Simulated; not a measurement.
# TiH (quartet): wB97M-V, HSE06, B2PLYP, RPA-PBE over vertical spin and charge gaps, def2-TZVP

How well do these functionals follow the top wave-function level for TiH (quartet) over vertical spin and charge gaps?

Method: def2-TZVP, all electrons in the functionals, frozen cores in the correlation of double hybrids and RPA; program: unnamed code, Gaussian basis.

Plan: wB97M-V, HSE06, B2PLYP, RPA-PBE, at charge 0, quartet; charge 0, doublet; charge 0, sextet; charge 1, triplet; charge 1, quintet (not every functional at every point).

22 further runs of the same task are left out: 12 for a known fault of the program, 5 that didn't finish, 5 set aside as unsound or not needed.

### Step 1. The system

The geometry is a PBE0/def2-TZVP stationary point (not a proven minimum).

2 atoms, charge 0, spin multiplicity 4.

Atoms are counted from 1 here; the program's logs count them from 0.

Bond lengths: Ti1–H2 1.754 Å.

No dispersion term is added; wB97M-V holds VV10 nonlocal correlation. HSE06 is the plane-wave form.

The geometry shown and the zero of energy belong to the point charge 0, quartet. The yardstick, FCI, and other wave-function levels (R restricted, U unrestricted, valence and pair active spaces) come from earlier runs.

### Step 2. wB97M-V, charge 0, quartet

File in.yaml:

```yaml
crystal:
  periodic: [false, false, false]
  atoms:
    - {symbol: Ti, position_ang: [0.000000, 0.000000, 0.000000]}
    - {symbol: H, position_ang: [0.000000, 0.000000, 1.753968]}
basis:
  gaussian: {orbitals: def2-TZVP}
magnetization: {spin_polarized: true, initial_magnetization: 3}
hamiltonian: {xc: {name: wB97M-V}}
output: {forces: true, orbitals: {seedname: orbitals}}
```

Launch:

```console
> dft run in.yaml --threads 1 --pin off --events-out ev --progress --plain --max-ram 2393MiB
```

Log, shortened:

```text
Functional definition: wB97M-V
  name "wB97M-V"
  cite "Mardirossian & Head-Gordon, J. Chem. Phys. 144, 214110 (2016) doi:10.1063/1.4952647"
  cite "Becke, J. Chem. Phys. 107, 8554 (1997) doi:10.1063/1.475007"
  cite "Vydrov & Van Voorhis, J. Chem. Phys. 133, 244103 (2010) doi:10.1063/1.3521275"
  # Of w^i u^j: cxij and so on, Table III.
[...]
  gx(w, u) = 1 - cx + cx01*u + cx10*w
  gss(w, u) = css00 + css04*u^4 + css10*w + css20*w^2 + css43*w^4*u^3
  gos(w, u) = cos00 + cos10*w + (cos20 + cos21*u)*w^2 + (cos60 + cos61*u)*w^6
[...]
      + integral(e_c_pw_mod_opposite_spin*gos(b97_w_opposite, b97_u_opposite)) + vv10(b, c)
452 factors; integrals over basis functions are off by at most 1.3e-3 eV
112 factors; integrals over basis functions are off by at most 3.4e-4 eV
[...]
mean field -23126.38837004 eV, -849.8790969699 hartree, gradient 4.4e-6 eV, S^2 3.758163; 12 other end points of the search recorded, 0 dependent functions left out
[...]
reference -23126.38840885 eV, -849.8790983962 hartree; 13, 10 occupied and 38, 41 virtual orbitals, 452 factors
Total energy: -23126.38840885 eV, -849.8790983962 hartree
Atom 0 at     0.000000     0.000000     0.000000 Å, force     0.000001    -0.000000    -0.050542 eV/Å
Atom 1 at     0.000000     0.000000     1.753968 Å, force    -0.000001     0.000000     0.050542 eV/Å
Dipole moment:    -0.000001    -0.000000    -0.669889 e Å
```

Wall time 23 s (1 thread of Intel Xeon 6975P-C, shared host).

From the report: ⟨S²⟩ of the determinant 3.758 (pure quartet: 3.75).

### Step 3. wB97M-V, charge 0, doublet

File in.yaml:

```yaml
crystal:
  periodic: [false, false, false]
  atoms:
    - {symbol: Ti, position_ang: [0.000000, 0.000000, 0.000000]}
    - {symbol: H, position_ang: [0.000000, 0.000000, 1.753968]}
basis:
  gaussian: {orbitals: def2-TZVP}
magnetization: {spin_polarized: true, initial_magnetization: 1}
hamiltonian: {xc: {name: wB97M-V}}
output: {orbitals: {seedname: orbitals}}
```

Launched as before.

Log, shortened:

```text
Functional definition: wB97M-V
  name "wB97M-V"
  cite "Mardirossian & Head-Gordon, J. Chem. Phys. 144, 214110 (2016) doi:10.1063/1.4952647"
  cite "Becke, J. Chem. Phys. 107, 8554 (1997) doi:10.1063/1.475007"
  cite "Vydrov & Van Voorhis, J. Chem. Phys. 133, 244103 (2010) doi:10.1063/1.3521275"
  # Of w^i u^j: cxij and so on, Table III.
[...]
  gx(w, u) = 1 - cx + cx01*u + cx10*w
  gss(w, u) = css00 + css04*u^4 + css10*w + css20*w^2 + css43*w^4*u^3
  gos(w, u) = cos00 + cos10*w + (cos20 + cos21*u)*w^2 + (cos60 + cos61*u)*w^6
[...]
      + integral(e_c_pw_mod_opposite_spin*gos(b97_w_opposite, b97_u_opposite)) + vv10(b, c)
452 factors; integrals over basis functions are off by at most 1.3e-3 eV
112 factors; integrals over basis functions are off by at most 3.4e-4 eV
[...]
mean field -23126.01859000 eV, -849.8655078042 hartree, gradient 5.3e-6 eV, S^2 1.752706; 18 other end points of the search recorded, 0 dependent functions left out
reference -23126.01862730 eV, -849.8655091749 hartree; 12, 11 occupied and 39, 40 virtual orbitals, 452 factors
Total energy: -23126.01862730 eV, -849.8655091749 hartree
```

It took 76 s on 1 thread of Intel Xeon 6975P-C, shared host.

From the report: ⟨S²⟩ of the determinant 1.753 (pure doublet: 0.75). The determinant is far from a pure spin state, so its energy mixes those of several spin states (harmless only where they are near-degenerate, as at dissociation).

From charge 0, quartet: +0.370 eV.

### Step 4. wB97M-V, charge 0, sextet

in.yaml: that of step 3 with these lines changed.

```diff
@@ -7,3 +7,3 @@
   gaussian: {orbitals: def2-TZVP}
-magnetization: {spin_polarized: true, initial_magnetization: 1}
+magnetization: {spin_polarized: true, initial_magnetization: 5}
 hamiltonian: {xc: {name: wB97M-V}}
```

The command is unchanged.

Log, shortened:

```text
Functional definition: wB97M-V
  name "wB97M-V"
  cite "Mardirossian & Head-Gordon, J. Chem. Phys. 144, 214110 (2016) doi:10.1063/1.4952647"
  cite "Becke, J. Chem. Phys. 107, 8554 (1997) doi:10.1063/1.475007"
  cite "Vydrov & Van Voorhis, J. Chem. Phys. 133, 244103 (2010) doi:10.1063/1.3521275"
  # Of w^i u^j: cxij and so on, Table III.
[...]
  gx(w, u) = 1 - cx + cx01*u + cx10*w
  gss(w, u) = css00 + css04*u^4 + css10*w + css20*w^2 + css43*w^4*u^3
  gos(w, u) = cos00 + cos10*w + (cos20 + cos21*u)*w^2 + (cos60 + cos61*u)*w^6
[...]
      + integral(e_c_pw_mod_opposite_spin*gos(b97_w_opposite, b97_u_opposite)) + vv10(b, c)
452 factors; integrals over basis functions are off by at most 1.3e-3 eV
112 factors; integrals over basis functions are off by at most 3.4e-4 eV
[...]
mean field -23122.82772835 eV, -849.7482458013 hartree, gradient 2.6e-5 eV, S^2 8.750507; 2 other end points of the search recorded, 0 dependent functions left out
reference -23122.82776368 eV, -849.7482470998 hartree; 14, 9 occupied and 37, 42 virtual orbitals, 452 factors
Total energy: -23122.82776368 eV, -849.7482470998 hartree
```

Wall time 6.5 s (1 thread of Intel Xeon 6975P-C, shared host).

From the report: ⟨S²⟩ of the determinant 8.751 (pure sextet: 8.75).

From charge 0, quartet: +3.561 eV.

### Step 5. wB97M-V, charge 1, triplet

File in.yaml:

```yaml
crystal:
  periodic: [false, false, false]
  atoms:
    - {symbol: Ti, position_ang: [0.000000, 0.000000, 0.000000]}
    - {symbol: H, position_ang: [0.000000, 0.000000, 1.753968]}
basis:
  gaussian: {orbitals: def2-TZVP}
total_charge: 1
magnetization: {spin_polarized: true, initial_magnetization: 2}
hamiltonian: {xc: {name: wB97M-V}}
output: {forces: true, orbitals: {seedname: orbitals}}
```

The command is unchanged.

Log, shortened:

```text
Functional definition: wB97M-V
  name "wB97M-V"
  cite "Mardirossian & Head-Gordon, J. Chem. Phys. 144, 214110 (2016) doi:10.1063/1.4952647"
  cite "Becke, J. Chem. Phys. 107, 8554 (1997) doi:10.1063/1.475007"
  cite "Vydrov & Van Voorhis, J. Chem. Phys. 133, 244103 (2010) doi:10.1063/1.3521275"
  # Of w^i u^j: cxij and so on, Table III.
[...]
  gx(w, u) = 1 - cx + cx01*u + cx10*w
  gss(w, u) = css00 + css04*u^4 + css10*w + css20*w^2 + css43*w^4*u^3
  gos(w, u) = cos00 + cos10*w + (cos20 + cos21*u)*w^2 + (cos60 + cos61*u)*w^6
[...]
      + integral(e_c_pw_mod_opposite_spin*gos(b97_w_opposite, b97_u_opposite)) + vv10(b, c)
452 factors; integrals over basis functions are off by at most 1.3e-3 eV
112 factors; integrals over basis functions are off by at most 3.4e-4 eV
[...]
mean field -23119.96132297 eV, -849.6429073464 hartree, gradient 1.7e-6 eV, S^2 2.013102; 8 other end points of the search recorded, 0 dependent functions left out
[...]
reference -23119.96136456 eV, -849.6429088750 hartree; 12, 10 occupied and 39, 41 virtual orbitals, 452 factors
Total energy: -23119.96136456 eV, -849.6429088750 hartree
Atom 0 at     0.000000     0.000000     0.000000 Å, force    -0.000000    -0.000000     0.639792 eV/Å
Atom 1 at     0.000000     0.000000     1.753968 Å, force     0.000000     0.000000    -0.639792 eV/Å
Dipole moment:     0.000001     0.000000    -0.770011 e Å
```

It took 15 s on 1 thread of Intel Xeon 6975P-C, shared host.

From the report: ⟨S²⟩ of the determinant 2.013 (pure triplet: 2.00).

From charge 0, quartet: +6.427 eV.

### Step 6. wB97M-V, charge 1, quintet

in.yaml: that of step 5 with these lines changed.

```diff
@@ -8,3 +8,3 @@
 total_charge: 1
-magnetization: {spin_polarized: true, initial_magnetization: 2}
+magnetization: {spin_polarized: true, initial_magnetization: 4}
 hamiltonian: {xc: {name: wB97M-V}}
```

Launched as before.

Log, shortened:

```text
Functional definition: wB97M-V
  name "wB97M-V"
  cite "Mardirossian & Head-Gordon, J. Chem. Phys. 144, 214110 (2016) doi:10.1063/1.4952647"
  cite "Becke, J. Chem. Phys. 107, 8554 (1997) doi:10.1063/1.475007"
  cite "Vydrov & Van Voorhis, J. Chem. Phys. 133, 244103 (2010) doi:10.1063/1.3521275"
  # Of w^i u^j: cxij and so on, Table III.
[...]
  gx(w, u) = 1 - cx + cx01*u + cx10*w
  gss(w, u) = css00 + css04*u^4 + css10*w + css20*w^2 + css43*w^4*u^3
  gos(w, u) = cos00 + cos10*w + (cos20 + cos21*u)*w^2 + (cos60 + cos61*u)*w^6
[...]
      + integral(e_c_pw_mod_opposite_spin*gos(b97_w_opposite, b97_u_opposite)) + vv10(b, c)
452 factors; integrals over basis functions are off by at most 1.3e-3 eV
112 factors; integrals over basis functions are off by at most 3.4e-4 eV
[...]
mean field -23117.36107572 eV, -849.5473500225 hartree, gradient 1.5e-8 eV, S^2 6.000332; 2 other end points of the search recorded, 0 dependent functions left out
[...]
reference -23117.36111913 eV, -849.5473516178 hartree; 13, 9 occupied and 38, 42 virtual orbitals, 452 factors
Total energy: -23117.36111913 eV, -849.5473516178 hartree
Atom 0 at     0.000000     0.000000     0.000000 Å, force     0.000000    -0.000000    -1.917560 eV/Å
Atom 1 at     0.000000     0.000000     1.753968 Å, force    -0.000000     0.000000     1.917560 eV/Å
Dipole moment:    -0.000000    -0.000000    -0.033324 e Å
```

Wall time 20 s (1 thread of Intel Xeon 6975P-C, shared host).

From the report: ⟨S²⟩ of the determinant 6.000 (pure quintet: 6.00).

From charge 0, quartet: +9.027 eV.

### Step 7. HSE06, charge 0, quartet

File in.yaml:

```yaml
crystal:
  periodic: [false, false, false]
  atoms:
    - {symbol: Ti, position_ang: [0.000000, 0.000000, 0.000000]}
    - {symbol: H, position_ang: [0.000000, 0.000000, 1.753968]}
basis:
  gaussian: {orbitals: def2-TZVP}
magnetization: {spin_polarized: true, initial_magnetization: 3}
hamiltonian: {xc: {name: HSE06}}
```

Same command.

Log, shortened:

```text
Functional definition: HSE06
  name "HSE06"
  cite "Heyd, Scuseria & Ernzerhof, J. Chem. Phys. 118, 8207 (2003) doi:10.1063/1.1564060"
  cite "Krukau, Vydrov, Izmaylov & Scuseria, J. Chem. Phys. 125, 224106 (2006) doi:10.1063/1.2404663"
  cite "Heyd & Scuseria, J. Chem. Phys. 120, 7274 (2004) doi:10.1063/1.1668634"
  cite "Ernzerhof & Perdew, J. Chem. Phys. 109, 3313 (1998) doi:10.1063/1.476928"
  cite "Perdew, Burke & Ernzerhof, Phys. Rev. Lett. 77, 3865 (1996) doi:10.1103/PhysRevLett.77.3865"
  parent pbe
[...]
  # The whole range is PBE's own exchange, as in plane waves. The composition of these papers is wPBEh.
[...]
452 factors; integrals over basis functions are off by at most 1.3e-3 eV
43 factors; integrals over basis functions are off by at most 3.3e-6 eV
[...]
mean field -23122.45234440 eV, -849.7344506954 hartree, gradient 9.3e-6 eV, S^2 3.763520; 12 other end points of the search recorded, 0 dependent functions left out
reference -23122.45238664 eV, -849.7344522479 hartree; 13, 10 occupied and 38, 41 virtual orbitals, 452 factors
Total energy: -23122.45238664 eV, -849.7344522479 hartree
```

It took 7 s on 1 thread of Intel Xeon 6975P-C, shared host.

From the report: ⟨S²⟩ of the determinant 3.764 (pure quartet: 3.75).

### Step 8. HSE06, charge 1, triplet

in.yaml: that of step 7 with these lines changed.

```diff
@@ -7,3 +7,4 @@
   gaussian: {orbitals: def2-TZVP}
-magnetization: {spin_polarized: true, initial_magnetization: 3}
+total_charge: 1
+magnetization: {spin_polarized: true, initial_magnetization: 2}
 hamiltonian: {xc: {name: HSE06}}
```

The command is unchanged.

Log, shortened:

```text
Functional definition: HSE06
  name "HSE06"
  cite "Heyd, Scuseria & Ernzerhof, J. Chem. Phys. 118, 8207 (2003) doi:10.1063/1.1564060"
  cite "Krukau, Vydrov, Izmaylov & Scuseria, J. Chem. Phys. 125, 224106 (2006) doi:10.1063/1.2404663"
  cite "Heyd & Scuseria, J. Chem. Phys. 120, 7274 (2004) doi:10.1063/1.1668634"
  cite "Ernzerhof & Perdew, J. Chem. Phys. 109, 3313 (1998) doi:10.1063/1.476928"
  cite "Perdew, Burke & Ernzerhof, Phys. Rev. Lett. 77, 3865 (1996) doi:10.1103/PhysRevLett.77.3865"
  parent pbe
[...]
  # The whole range is PBE's own exchange, as in plane waves. The composition of these papers is wPBEh.
[...]
452 factors; integrals over basis functions are off by at most 1.3e-3 eV
43 factors; integrals over basis functions are off by at most 3.3e-6 eV
[...]
mean field -23115.82444793 eV, -849.4908799930 hartree, gradient 3.8e-6 eV, S^2 2.014119; 8 other end points of the search recorded, 0 dependent functions left out
reference -23115.82448295 eV, -849.4908812800 hartree; 12, 10 occupied and 39, 41 virtual orbitals, 452 factors
Total energy: -23115.82448295 eV, -849.4908812800 hartree
```

Run time: 3.9 s. Hardware: 1 thread of Intel Xeon 6975P-C, shared host.

From the report: ⟨S²⟩ of the determinant 2.014 (pure triplet: 2.00).

From charge 0, quartet: +6.628 eV.

### Step 9. B2PLYP, charge 0, quartet

File in.yaml:

```yaml
crystal:
  periodic: [false, false, false]
  atoms:
    - {symbol: Ti, position_ang: [0.000000, 0.000000, 0.000000]}
    - {symbol: H, position_ang: [0.000000, 0.000000, 1.753968]}
basis:
  gaussian: {orbitals: def2-TZVP}
magnetization: {spin_polarized: true, initial_magnetization: 3}
hamiltonian: {xc: {name: B2PLYP}}
correlation: {electrons: outside_noble_gas}
```

The command is unchanged.

Log, shortened:

```text
Functional definition: B2PLYP
  name "B2PLYP"
  cite "Grimme, J. Chem. Phys. 124, 034108 (2006) doi:10.1063/1.2148954"
  cite "Becke, Phys. Rev. A 38, 3098 (1988) doi:10.1103/PhysRevA.38.3098"
  cite "Lee, Yang & Parr, Phys. Rev. B 37, 785 (1988) doi:10.1103/PhysRevB.37.785"
[...]
452 factors; integrals over basis functions are off by at most 1.3e-3 eV
[...]
mean field -23120.65712358 eV, -849.6684775474 hartree, gradient 1.2e-6 eV, S^2 3.757496; 8 other end points of the search recorded, 0 dependent functions left out
9 core orbitals not correlated: weight in the atoms' cores, before any rotation towards them, 0.999 or more for the frozen orbitals, at most 0.000 for the correlated occupied ones
reference -23120.65723611 eV, -849.6684816828 hartree; 4, 1 occupied and 38, 41 virtual orbitals, 452 factors
second order -1.74786825 eV of doubles, -0.00000000 eV of singles
Total energy: -23121.12916054 eV, -849.6858245856 hartree
```

Wall time 4.5 s (1 thread of Intel Xeon 6975P-C, shared host).

From the report: ⟨S²⟩ of the determinant 3.757 (pure quartet: 3.75).

### Step 10. B2PLYP, charge 0, doublet

in.yaml: that of step 9 with these lines changed.

```diff
@@ -7,3 +7,3 @@
   gaussian: {orbitals: def2-TZVP}
-magnetization: {spin_polarized: true, initial_magnetization: 3}
+magnetization: {spin_polarized: true, initial_magnetization: 1}
 hamiltonian: {xc: {name: B2PLYP}}
```

The command is unchanged.

Log, shortened:

```text
Functional definition: B2PLYP
  name "B2PLYP"
  cite "Grimme, J. Chem. Phys. 124, 034108 (2006) doi:10.1063/1.2148954"
  cite "Becke, Phys. Rev. A 38, 3098 (1988) doi:10.1103/PhysRevA.38.3098"
  cite "Lee, Yang & Parr, Phys. Rev. B 37, 785 (1988) doi:10.1103/PhysRevB.37.785"
[...]
452 factors; integrals over basis functions are off by at most 1.3e-3 eV
[...]
mean field -23120.25647550 eV, -849.6537540019 hartree, gradient 4.0e-6 eV, S^2 1.754723; 14 other end points of the search recorded, 0 dependent functions left out
9 core orbitals not correlated: weight in the atoms' cores, before any rotation towards them, 1.000 or more for the frozen orbitals, at most 0.000 for the correlated occupied ones
reference -23120.25658423 eV, -849.6537579977 hartree; 3, 2 occupied and 39, 40 virtual orbitals, 452 factors
second order -1.75496775 eV of doubles, -0.00000000 eV of singles
Total energy: -23120.73042552 eV, -849.6711713440 hartree
```

Run time: 14 s. Hardware: 1 thread of Intel Xeon 6975P-C, shared host.

From the report: ⟨S²⟩ of the determinant 1.755 (pure doublet: 0.75). The determinant is far from a pure spin state, so its energy mixes those of several spin states (harmless only where they are near-degenerate, as at dissociation).

From charge 0, quartet: +0.399 eV.

### Step 11. B2PLYP, charge 0, sextet

in.yaml: that of step 10 with these lines changed.

```diff
@@ -7,3 +7,3 @@
   gaussian: {orbitals: def2-TZVP}
-magnetization: {spin_polarized: true, initial_magnetization: 1}
+magnetization: {spin_polarized: true, initial_magnetization: 5}
 hamiltonian: {xc: {name: B2PLYP}}
```

Launched as before.

Log, shortened:

```text
Functional definition: B2PLYP
  name "B2PLYP"
  cite "Grimme, J. Chem. Phys. 124, 034108 (2006) doi:10.1063/1.2148954"
  cite "Becke, Phys. Rev. A 38, 3098 (1988) doi:10.1103/PhysRevA.38.3098"
  cite "Lee, Yang & Parr, Phys. Rev. B 37, 785 (1988) doi:10.1103/PhysRevB.37.785"
[...]
452 factors; integrals over basis functions are off by at most 1.3e-3 eV
[...]
mean field -23117.21586486 eV, -849.5420136220 hartree, gradient 7.5e-6 eV, S^2 8.750792; 6 other end points of the search recorded, 0 dependent functions left out
9 core orbitals not correlated: weight in the atoms' cores, before any rotation towards them, 0.998 or more for the frozen orbitals, at most 0.001 for the correlated occupied ones
reference -23117.21598933 eV, -849.5420181962 hartree; 5, 0 occupied and 37, 42 virtual orbitals, 452 factors
second order -1.21477646 eV of doubles, -0.00000000 eV of singles
Total energy: -23117.54397898 eV, -849.5540715933 hartree
```

Run time: 2.1 s. Hardware: 1 thread of Intel Xeon 6975P-C, shared host.

From the report: ⟨S²⟩ of the determinant 8.751 (pure sextet: 8.75).

From charge 0, quartet: +3.585 eV.

### Step 12. B2PLYP, charge 1, triplet

in.yaml: that of step 11 with these lines changed.

```diff
@@ -7,3 +7,4 @@
   gaussian: {orbitals: def2-TZVP}
-magnetization: {spin_polarized: true, initial_magnetization: 5}
+total_charge: 1
+magnetization: {spin_polarized: true, initial_magnetization: 2}
 hamiltonian: {xc: {name: B2PLYP}}
```

Same command.

Log, shortened:

```text
Functional definition: B2PLYP
  name "B2PLYP"
  cite "Grimme, J. Chem. Phys. 124, 034108 (2006) doi:10.1063/1.2148954"
  cite "Becke, Phys. Rev. A 38, 3098 (1988) doi:10.1103/PhysRevA.38.3098"
  cite "Lee, Yang & Parr, Phys. Rev. B 37, 785 (1988) doi:10.1103/PhysRevB.37.785"
[...]
452 factors; integrals over basis functions are off by at most 1.3e-3 eV
[...]
mean field -23114.34800497 eV, -849.4366217147 hartree, gradient 2.8e-6 eV, S^2 2.010183; 8 other end points of the search recorded, 0 dependent functions left out
9 core orbitals not correlated: weight in the atoms' cores, before any rotation towards them, 0.999 or more for the frozen orbitals, at most 0.000 for the correlated occupied ones
reference -23114.34811801 eV, -849.4366258689 hartree; 3, 1 occupied and 39, 41 virtual orbitals, 452 factors
second order -1.41670952 eV of doubles, -0.00000000 eV of singles
Total energy: -23114.73062958 eV, -849.4506829098 hartree
```

Wall time 5.5 s (1 thread of Intel Xeon 6975P-C, shared host).

From the report: ⟨S²⟩ of the determinant 2.010 (pure triplet: 2.00).

From charge 0, quartet: +6.399 eV.

### Step 13. B2PLYP, charge 1, quintet

in.yaml: that of step 12 with these lines changed.

```diff
@@ -8,3 +8,3 @@
 total_charge: 1
-magnetization: {spin_polarized: true, initial_magnetization: 2}
+magnetization: {spin_polarized: true, initial_magnetization: 4}
 hamiltonian: {xc: {name: B2PLYP}}
```

Same command.

Log, shortened:

```text
Functional definition: B2PLYP
  name "B2PLYP"
  cite "Grimme, J. Chem. Phys. 124, 034108 (2006) doi:10.1063/1.2148954"
  cite "Becke, Phys. Rev. A 38, 3098 (1988) doi:10.1103/PhysRevA.38.3098"
  cite "Lee, Yang & Parr, Phys. Rev. B 37, 785 (1988) doi:10.1103/PhysRevB.37.785"
[...]
452 factors; integrals over basis functions are off by at most 1.3e-3 eV
[...]
mean field -23111.95244119 eV, -849.3485863697 hartree, gradient 7.1e-6 eV, S^2 6.000799; 6 other end points of the search recorded, 0 dependent functions left out
9 core orbitals not correlated: weight in the atoms' cores, before any rotation towards them, 0.998 or more for the frozen orbitals, at most 0.001 for the correlated occupied ones
reference -23111.95257213 eV, -849.3485911815 hartree; 4, 0 occupied and 38, 42 virtual orbitals, 452 factors
second order -0.76604351 eV of doubles, -0.00000000 eV of singles
Total energy: -23112.15940387 eV, -849.3561921080 hartree
```

Run time: 3.5 s. Hardware: 1 thread of Intel Xeon 6975P-C, shared host.

From the report: ⟨S²⟩ of the determinant 6.001 (pure quintet: 6.00).

From charge 0, quartet: +8.970 eV.

### Step 14. RPA-PBE, charge 0, quartet

File in.yaml:

```yaml
crystal:
  periodic: [false, false, false]
  atoms:
    - {symbol: Ti, position_ang: [0.000000, 0.000000, 0.000000]}
    - {symbol: H, position_ang: [0.000000, 0.000000, 1.753968]}
basis:
  gaussian: {orbitals: def2-TZVP}
magnetization: {spin_polarized: true, initial_magnetization: 3}
hamiltonian: {xc: {name: PBE}}
correlation: {method: rpa, electrons: outside_noble_gas}
```

Same command.

Log, shortened:

```text
Functional definition: PBE
  name "PBE"
  cite "Perdew, Burke & Ernzerhof, Phys. Rev. Lett. 77, 3865 (1996) doi:10.1103/PhysRevLett.77.3865"
  parent pbe
[...]
452 factors; integrals over basis functions are off by at most 1.3e-3 eV
[...]
mean field -23121.86699118 eV, -849.7129393615 hartree, gradient 2.7e-6 eV, S^2 3.761272; 11 other end points of the search recorded, 0 dependent functions left out
9 core orbitals not correlated: weight in the atoms' cores, before any rotation towards them, 1.000 or more for the frozen orbitals, at most 0.000 for the correlated occupied ones
reference -23100.23620837 eV, -848.9180227551 hartree; 4, 1 occupied and 38, 41 virtual orbitals, 452 factors
Total energy: -23104.66540136 eV, -849.0807925953 hartree
```

Run time: 7 s. Hardware: 1 thread of Intel Xeon 6975P-C, shared host.

From the report: ⟨S²⟩ of the determinant 3.761 (pure quartet: 3.75).

[end of part 1 of 2]
